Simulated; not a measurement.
## NaSe under changes of volume

One of the cells (26.818 Å³/atom); the others are scaled copies at fixed shape and fractional positions:

```
CELL_PARAMETERS angstrom
0.00000 2.99326 2.99326
2.99326 0.00000 2.99326
2.99326 2.99326 0.00000
ATOMIC_POSITIONS crystal
Se 0.50000 0.50000 0.50000
Na 0.00000 0.00000 0.00000
```

The cell comes from a database or a generator and needn't be the stable form of this composition.

```yaml
Program: an electronic-structure code
Functional: PBE
Potentials_or_basis: built-in PAW
Cutoff: "420 eV (not typed: the program's choice for these potentials)"
k_mesh: 8 × 8 × 8
Occupations: fermi-dirac, width 0.05 eV
Spin: no spin polarisation
```

```csv
volume (Å³/atom),energy over the lowest point (meV/atom),pressure (GPa)
25.209,2.09,0.9
25.746,0.20,0.4
26.282,0.00,-0.1
26.818,1.31,-0.5
27.355,3.96,-0.9
27.891,?,?
28.428,12.72,-1.5
```

Q: What does the run at 27.891 Å³/atom give?

A: Energy over the lowest point 7.80 meV/atom; pressure -1.2 GPa.

Worked out: A Birch-Murnaghan fit of order 3 (a polynomial in V^(-2/3)) to the other rows has its minimum at 26.08 Å³/atom with B0 = V·E''(V) = 23 GPa and B' = 4.6. It gives 7.80 meV/atom at 27.891 Å³/atom, against the run's 7.80, and -dE/dV = -1.3 GPa, against -1.2.

Energies are extrapolated to zero smearing.

Time and hardware: 7 timed runs behind this (PBE single point; inputs of 2 atoms) took 0.91 to 1.2 s of wall time each (median 0.93 s), on 2 threads of Arm Neoverse V1. Launch command: `dft run input.yaml --threads 2 --pin off --max-ram 5120MiB --backend cpu --events-out ev --progress --plain --runs-dir out`. The hosts were shared with other jobs. The program was a development build.
